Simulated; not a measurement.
# BaTiO3 (Pm-3m): energies of magnetic orders

Aim: at the geometry relaxed with parallel moments, start BaTiO3 (Pm-3m) in several magnetic orders and compare their energies.

Program: an electronic-structure code. Level of theory: DFT PBE, scalar-relativistic, plane waves, PAW. These are calculated values, not measurements.

### Step 1. The starting structure

The structure is cubic, space group Pm-3m (No. 221). Conventional cell: a = 4.019 Å, b = 4.019 Å, c = 4.019 Å, α = 90.00°, β = 90.00°, γ = 90.00°. Ba (site symmetry m-3m) has 12 O at 2.84 Å as nearest neighbours. Around Ti (site symmetry m-3m) lie 6 O at 2.01 Å. O (site symmetry 4/mmm) has 2 Ti at 2.01 Å and 4 Ba at 2.84 Å as nearest neighbours.

Structure file:

```cif
data_structure
_symmetry_space_group_name_H-M 'P 1'
_symmetry_Int_Tables_number 1
_cell_length_a 4.0193
_cell_length_b 4.0193
_cell_length_c 4.0193
_cell_angle_alpha 90.000
_cell_angle_beta 90.000
_cell_angle_gamma 90.000
_cell_volume 64.93
loop_
_atom_site_label
_atom_site_type_symbol
_atom_site_fract_x
_atom_site_fract_y
_atom_site_fract_z
_atom_site_occupancy
Ba1 Ba 0.50000 0.50000 0.50000 1
Ti1 Ti 0.00000 0.00000 0.00000 1
O1 O 0.50000 0.00000 0.00000 1
O2 O 0.00000 0.50000 0.00000 1
O3 O 0.00000 0.00000 0.50000 1
```

An earlier run at PBE left this cell at 12.986 Å³/atom and 0.00 GPa (8×8×8 mesh).

### Step 2. Antiferromagnetic, propagation vector (1/2, 1/2, 1/2)

The input, input.yaml:

```yaml
crystal:
  lattice:
    - [0.0, 4.0192633565, 4.0192633565]
    - [4.0192633565, 0.0, 4.0192633565]
    - [4.0192633565, 4.0192633565, 0.0]
  atoms:
    - { symbol: Ba, position: [0.25, 0.25, 0.25] }
    - { symbol: Ti, position: [0.0, 0.0, 0.0], spin: 1.0 }
    - { symbol: O, position: [-0.25, 0.25, 0.25] }
    - { symbol: O, position: [0.25, -0.25, 0.25] }
    - { symbol: O, position: [0.25, 0.25, -0.25] }
    - { symbol: Ba, position: [0.75, 0.75, 0.75] }
    - { symbol: Ti, position: [0.5, 0.5, 0.5], spin: -1.0 }
    - { symbol: O, position: [0.25, 0.75, 0.75] }
    - { symbol: O, position: [0.75, 0.25, 0.75] }
    - { symbol: O, position: [0.75, 0.75, 0.25] }
basis:
  ecutwfc: 420
  ecutrho_ratio: 4
kpoints:
  mp_grid: { grid: [6, 6, 6] }
hamiltonian:
  xc: pbe
scf:
  occupations: { method: gaussian, width: 0.05 }
  lower_state_search: "off"
output:
  forces: true
  stress: true
  eigenvalues: true
  populations: true
magnetization:
  spin_polarized: true
```

Run with:

```
> dft run input.yaml --threads 2 --pin off --max-ram 5120MiB --backend cpu --events-out ev --progress --plain --runs-dir out
```

The program printed:

```text
Warning: RAYON_NUM_THREADS=2 ignored (pool sized by the plan → 2); use --threads N
Engine: dft, x86_64-unknown-linux-gnu
Pseudopotentials: kind: paw
Pseudopotential: Ba, paw, valence charge 10, recommended cutoff 420 eV (normal), Ba.paw
Pseudopotential: Ti, paw, valence charge 12, recommended cutoff 420 eV (normal), Ti.paw
Pseudopotential: O, paw, valence charge 6, recommended cutoff 420 eV (normal), O.paw
Functional definition: PBE
  parameter kappa = 0.804
  parameter beta = 0.06672455060314922
  exchange = pbe_x(kappa = kappa, mu = beta*pi^2/3)
  correlation = pbe_c(beta = beta)
Crystal: 10 atoms, lattice volume = 129.858 Å³
Basis set: ecut = 420 eV, 2637 PW (Γ), exchange–correlation on 80×80×80 points (8 copies of the dense FFT grid, shifted against one another)
Bands: 51, of which v1, the nominal top of the filled ones, is band 40 counted from 1 (39 counted from 0)
Symmetry: 48 space group operations
Space group: Fm-3m (ITA 225), of the structure as read, at distance tolerance 5.1e-5 Å
Magnetic group: BNS 225.121 (UNI 1623), of the structure as read, at distance tolerance 5.1e-5 Å
k-points: 16 of 216
Non-local potential: Ba, projectors of the file, l = 0: 3, l = 1: 2, l = 2: 2, l = 3: 2
Non-local potential: Ti, projectors of the file, l = 0: 3, l = 1: 2, l = 2: 3, l = 3: 1
Non-local potential: O, projectors of the file, l = 0: 2, l = 1: 2, l = 2: 1
PAW form: soft (Blöchl's): semilocal exchange-correlation on the pseudo side does not see the compensation charge
PAW one-centre angular grid: Ba, 194 points (default); XC on 64 Gauss nodes
PAW one-centre angular grid: Ti, 590 points (default); XC on 64 Gauss nodes
PAW one-centre angular grid: O, 110 points (default); XC on 64 Gauss nodes
Initial density: superposition of atomic densities (chi_scale 0.1, normalization cell, long waves kept (reshape's long-wave potential 0.00 eV rms))
Starting moments: Σ|m| = 2 μB on 2 of 10 sites
Starting magnetic order: antiferromagnet; a translation exchanges its spin sublattices: spin-degenerate at every k-point
Initial wavefunctions: pseudopotential atomic-orbital guess
Functional: x = pbe(κ = 0.804, μ = 0.2195149727645171), c = pbe(β = 0.06672455060314922)
SCF iter   1: F=—  HF=-20319.535744 eV  |F-HF|=—  |Δ(HF+E_count)|=         —  Δρ=3.98e-2 (↑3.98e-2 ↓3.98e-2)  dr2=3.99e0  dr2_m=1.12e0  M=0.000 μB ∫|m|=0.336 μB  β_m=0.30  ethr=3.10e-3  ⟨swp⟩=6.8  Hψ=3536  notcnv=0  defer=1
preconditioner: auto → Resta (q_TF=auto, 2.517 Å⁻¹)  ε∞=5.8  [insulator: Δε(μ)=2.294 eV  Ē_g=11.568 eV  σ=0.050 eV  W_gap=1.00  n_scr=26 (ndim 8)  ℏωp=25.2 eV  f_vac=0.000  D(μ)=0.00/eV (n_scr^D=0)  ε∞_Penn≈5.8]
spin=Collinear: Resta preconditioning applied to the charge; magnetization (m = ρ↑ − ρ↓) channel mixes plain (no charge-response kernel on spin).
SCF iter   2: F=—  HF=-20319.207126 eV  |F-HF|=—  |Δ(HF+E_count)|=   3.29e-1  Δρ=2.80e-2 (↑2.80e-2 ↓2.80e-2)  dr2=1.78e0  dr2_m=5.79e-1  M=0.000 μB ∫|m|=0.286 μB  β_m=0.30  ethr=3.10e-3  ⟨swp⟩=2.9  Hψ=1116  notcnv=0  defer=64
SCF iter   3: F=—  HF=-20319.038229 eV  |F-HF|=—  |Δ(HF+E_count)|=   1.69e-1  Δρ=1.71e-2 (↑1.71e-2 ↓1.71e-2)  dr2=2.01e-1  dr2_m=2.97e-1  M=0.000 μB ∫|m|=0.250 μB  β_m=0.30  ethr=2.23e-3  ⟨swp⟩=3.0  Hψ=1361  notcnv=0  defer=64
SCF iter   4: F=—  HF=-20319.071915 eV  |F-HF|=—  |Δ(HF+E_count)|=   3.37e-2  Δρ=1.25e-2 (↑1.25e-2 ↓1.25e-2)  dr2=6.33e-2  dr2_m=1.73e-1  M=0.000 μB ∫|m|=0.184 μB  β_m=0.30  ethr=2.51e-4  ⟨swp⟩=3.2  Hψ=1792  notcnv=0  defer=56
SCF iter   5: F=—  HF=-20319.102629 eV  |F-HF|=—  |Δ(HF+E_count)|=   3.07e-2  Δρ=9.33e-3 (↑9.33e-3 ↓9.33e-3)  dr2=4.87e-2  dr2_m=9.34e-2  M=0.000 μB ∫|m|=0.151 μB  β_m=0.30  ethr=7.91e-5  ⟨swp⟩=3.2  Hψ=1570  notcnv=0  defer=56
SCF iter   6: F=—  HF=-20319.112046 eV  |F-HF|=—  |Δ(HF+E_count)|=   9.42e-3  Δρ=6.78e-3 (↑6.78e-3 ↓6.78e-3)  dr2=1.50e-3  dr2_m=5.39e-2  M=0.000 μB ∫|m|=0.113 μB  β_m=0.30  ethr=6.08e-5  ⟨swp⟩=2.5  Hψ=1575  notcnv=0  defer=55
SCF iter   7: F=—  HF=-20319.121999 eV  |F-HF|=—  |Δ(HF+E_count)|=   9.95e-3  Δρ=5.05e-3 (↑5.05e-3 ↓5.05e-3)  dr2=9.67e-4  dr2_m=3.02e-2  M=0.000 μB ∫|m|=0.088 μB  β_m=0.30  ethr=1.88e-6  ⟨swp⟩=2.5  Hψ=1544  notcnv=0  defer=55
Mixer restart at iter 7: flushing history
spin-set hold released at iteration 7 (site moments contracting): the magnetisation degrees of freedom join the quasi-Newton model from the next iteration; the mixer history was flushed
SCF iter   8: F=—  HF=-20319.126466 eV  |F-HF|=—  |Δ(HF+E_count)|=   4.47e-3  Δρ=3.79e-3 (↑3.79e-3 ↓3.79e-3)  dr2=1.99e-5  dr2_m=1.71e-2  M=0.000 μB ∫|m|=0.068 μB  β_m=0.65  ethr=1.21e-6  ⟨swp⟩=2.0  Hψ=1338  notcnv=0  defer=55
SCF iter   9: F=—  HF=-20319.134232 eV  |F-HF|=—  |Δ(HF+E_count)|=   7.77e-3  Δρ=1.33e-3 (↑1.33e-3 ↓1.33e-3)  dr2=9.02e-3  dr2_m=1.21e-4  M=0.000 μB ∫|m|=0.010 μB  β_m=0.49  ethr=2.49e-8  ⟨swp⟩=3.6  Hψ=2247  notcnv=0  defer=55
SCF iter  10: F=—  HF=-20319.132738 eV  |F-HF|=—  |Δ(HF+E_count)|=   1.49e-3  Δρ=8.99e-5 (↑8.99e-5 ↓8.99e-5)  dr2=5.87e-7  dr2_m=9.44e-6  M=0.000 μB ∫|m|=0.004 μB  β_m=0.73  ethr=2.49e-8  ⟨swp⟩=3.0  Hψ=2022  notcnv=0  defer=55
SCF iter  11: F=—  HF=-20319.132913 eV  |F-HF|=—  |Δ(HF+E_count)|=   1.75e-4  Δρ=3.89e-5 (↑3.89e-5 ↓3.89e-5)  dr2=2.35e-7  dr2_m=1.75e-6  M=0.000 μB ∫|m|=0.002 μB  β_m=0.87  ethr=7.33e-10  ⟨swp⟩=3.1  Hψ=1800  notcnv=0  defer=55
iter 12 did not close the SCF: its close was put off for a magnetic moment that had not settled (scf_convergence_deferred on its scf_iter line)
SCF iter  12: F=-20319.132917 eV  HF=-20319.132917 eV  |F-HF|=1.33e-8  |Δ(HF+E_count)|=   3.54e-6  Δρ=3.38e-6 (↑3.38e-6 ↓3.38e-6)  dr2=2.10e-8  dr2_m=6.27e-9  M=0.000 μB ∫|m|=0.000 μB  β_m=0.90  ethr=1.25e-10  ⟨swp⟩=12.6  Hψ=4591  notcnv=0
iter 13 did not close the SCF: its close was put off for a magnetic moment that had not settled (scf_convergence_deferred on its scf_iter line)
SCF iter  13: F=-20319.132917 eV  HF=-20319.132917 eV  |F-HF|=4.73e-11  |Δ(HF+E_count)|=   2.07e-8  Δρ=1.04e-6 (↑1.04e-6 ↓1.04e-6)  dr2=5.04e-9  dr2_m=9.42e-11  M=0.000 μB ∫|m|=0.000 μB  β_m=0.87  ethr=2.62e-11  ⟨swp⟩=1.9  Hψ=2322  notcnv=0
SCF iter  14: F=-20319.132917 eV  HF=-20319.132917 eV  |F-HF|=4.51e-10  |Δ(HF+E_count)|=   1.64e-9  Δρ=2.76e-7 (↑2.76e-7 ↓2.76e-7)  dr2=3.59e-10  dr2_m=1.93e-11  M=0.000 μB ∫|m|=0.000 μB  ethr=6.30e-12  ⟨swp⟩=1.1  Hψ=2122  notcnv=0
WARN: the starting moments were not kept: the SCF closed with an absolute magnetisation of 5.8e-6 μB, where they sum to 2 μB in size (2 sites). That is at most 0.1 of that sum. Measured as dr2_m measures the in/out step, that magnetisation stands 2.8e-12 eV from none, at or under the dr2_threshold of 1.0e-7 eV: it is no larger than a step whose dr2_m would equal this threshold. The system may hold no moment; this SCF shows only that its start led to no more than that. To try another start: raise the starting moments (crystal.atoms[].spin, magnetization.per_species, magnetization.initial_magnetization, or on a non-collinear deck that types none of these the spinor_matrix: blocks that start its atoms; where the total moment is fixed, keep their sum and leave initial_magnetization as it is; typed ones take the place of any that the run laid by itself, positive ones on a crystal's lanthanoids without a Hubbard term where scf.initial_density.shell_occupations: [] is typed) or, if the notice of its spin-set hold's release reads "site moments contracting" or "site moments show no strong build", lengthen the hold (scf.mixing.spin_hold: { on: { confirm: 4 } }). Each may lead to a state that holds a moment. A second SCF, from the converged charge density, with the starting moments and any scf.initial_density.shell_occupations laid on it anew, would have followed, and was not run: the deck does not ask for one (magnetization.retry_lost_moments is false, the default). To let it run, set magnetization.retry_lost_moments: true and run the deck again, where that key's refused combinations let it; where memory then withholds it, that run's warning says so.
SCF 1 converged in 14 iterations: F = -20319.132917 eV  dr2 = 3.59e-10
SCF converged after 14 iterations
Magnetization: 0.0000 μB (40.0000 up, 40.0000 down)
Absolute magnetization: 0.0000 μB (∫|ρ↑−ρ↓|, with the PAW one-centre terms)
Spin contamination: 0.0000 ħ² per cell (⟨S²⟩ above its minimum at these occupations)
Per-site moments (μB) at R_I (Å): [(1.5588707379987856e-16, 1.1723449545867486), (-9.315556067240525e-7, 0.8289730672781249), (1.7158479990623394e-16, 0.8289730672781249), (1.6112422703683974e-16, 0.8289730672781249), (-3.254317261804283e-17, 0.8289730672781249), (-1.5588707379987878e-16, 1.1723449545867486), (9.315556067240525e-7, 0.8289730672781249), (-1.7158465699597073e-16, 0.8289730672781249), (-1.6112408412657653e-16, 0.8289730672781249), (3.2543315528306e-17, 0.8289730672781249)]
Free energy (F): -20319.132917 eV
Harris-Foulkes:  -20319.132917 eV  (|F-HF|=4.51e-10)
Internal energy: -20319.132917 eV  (E = F + TS)
E sigma→0 (E₀):  -20319.132917 eV
Fermi energy:    11.019373 eV
--- Per-component energies (eV) ---
  E_band       = -294.847738
  E_kinetic    = 1936.965265
  E_local      = -4217.555884  (includes V_loc(G=0)·N_el)
  E_nonlocal   = 406.633058
  E_hartree    = 1643.734277
  E_xc         = -982.266979
  E_vxc        = -1091.366867  (∫ρ·V_xc dr)
  E_paw        = -13488.446144  (= ΣΔE_a)
  E_vpaw       = -617.006319  (= ΣTr[D̂ρ^β])
  E_aug_tail   = 0.014714  (compensation charges beyond the density's cutoff)
  E_ewald      = -5618.211224
  E_smearing   = -0.000000  (= −TS)
  E_closure    = 0.000000  (closes the sum)
  Σ components = -20319.132917   (vs F -20319.132917, Δ=0.00e0)
--- Forces (eV/Å), atoms counted from 1 ---
  atom   1  Ba     0.00000000     0.00000000    -0.00000000
  atom   2  Ti    -0.00000000     0.00000000     0.00000000
  atom   3  O     -0.00000000    -0.00000000    -0.00000000
  atom   4  O      0.00000000    -0.00000000     0.00000000
  atom   5  O      0.00000000    -0.00000000    -0.00000000
  atom   6  Ba     0.00000000    -0.00000000     0.00000000
  atom   7  Ti     0.00000000    -0.00000000    -0.00000000
  atom   8  O      0.00000000    -0.00000000     0.00000000
  atom   9  O      0.00000000     0.00000000    -0.00000000
  atom  10  O      0.00000000    -0.00000000     0.00000000
  max |Σ_I F_I| component: 2.63e-28 eV/Å
--- Stress (GPa, compression-positive) ---
        0.000153      -0.000000       0.000000
       -0.000000       0.000153       0.000000
       -0.000000       0.000000       0.000153
  P = ⅓ Tr σ = 0.0002 GPa (0.002 kbar)
--- Band table (eV; the first three rows and the last of 32) ---
[... 4 lines left out ...]
--- Löwdin populations: 10 sites ---
  site symbol       q [e]    m [muB]
     0     Ba      8.2290     0.0000
     1     Ti     10.7758    -0.0000
     2      O      6.8797     0.0000
     3      O      6.8797     0.0000
     4      O      6.8797     0.0000
     5     Ba      8.2290     0.0000
     6     Ti     10.7758     0.0000
     7      O      6.8797     0.0000
     8      O      6.8797     0.0000
     9      O      6.8797     0.0000
  spilling = 0.008905 (of n_electrons = 80.000000)
```

Wall time 19 s (2 threads of Intel Xeon at 2.50GHz (Skylake/Cascade Lake), shared host); peak memory 0.56 GiB.

In short: volume 12.986 Å³/atom, pressure 0.00 GPa, gap on the mesh 1.78 eV, no moment left.

In this order, neighbours among magnetic atoms: 0 of 6 parallel, 12 of 12 parallel (shell by shell, nearest first).

[end of part 1 of 3]
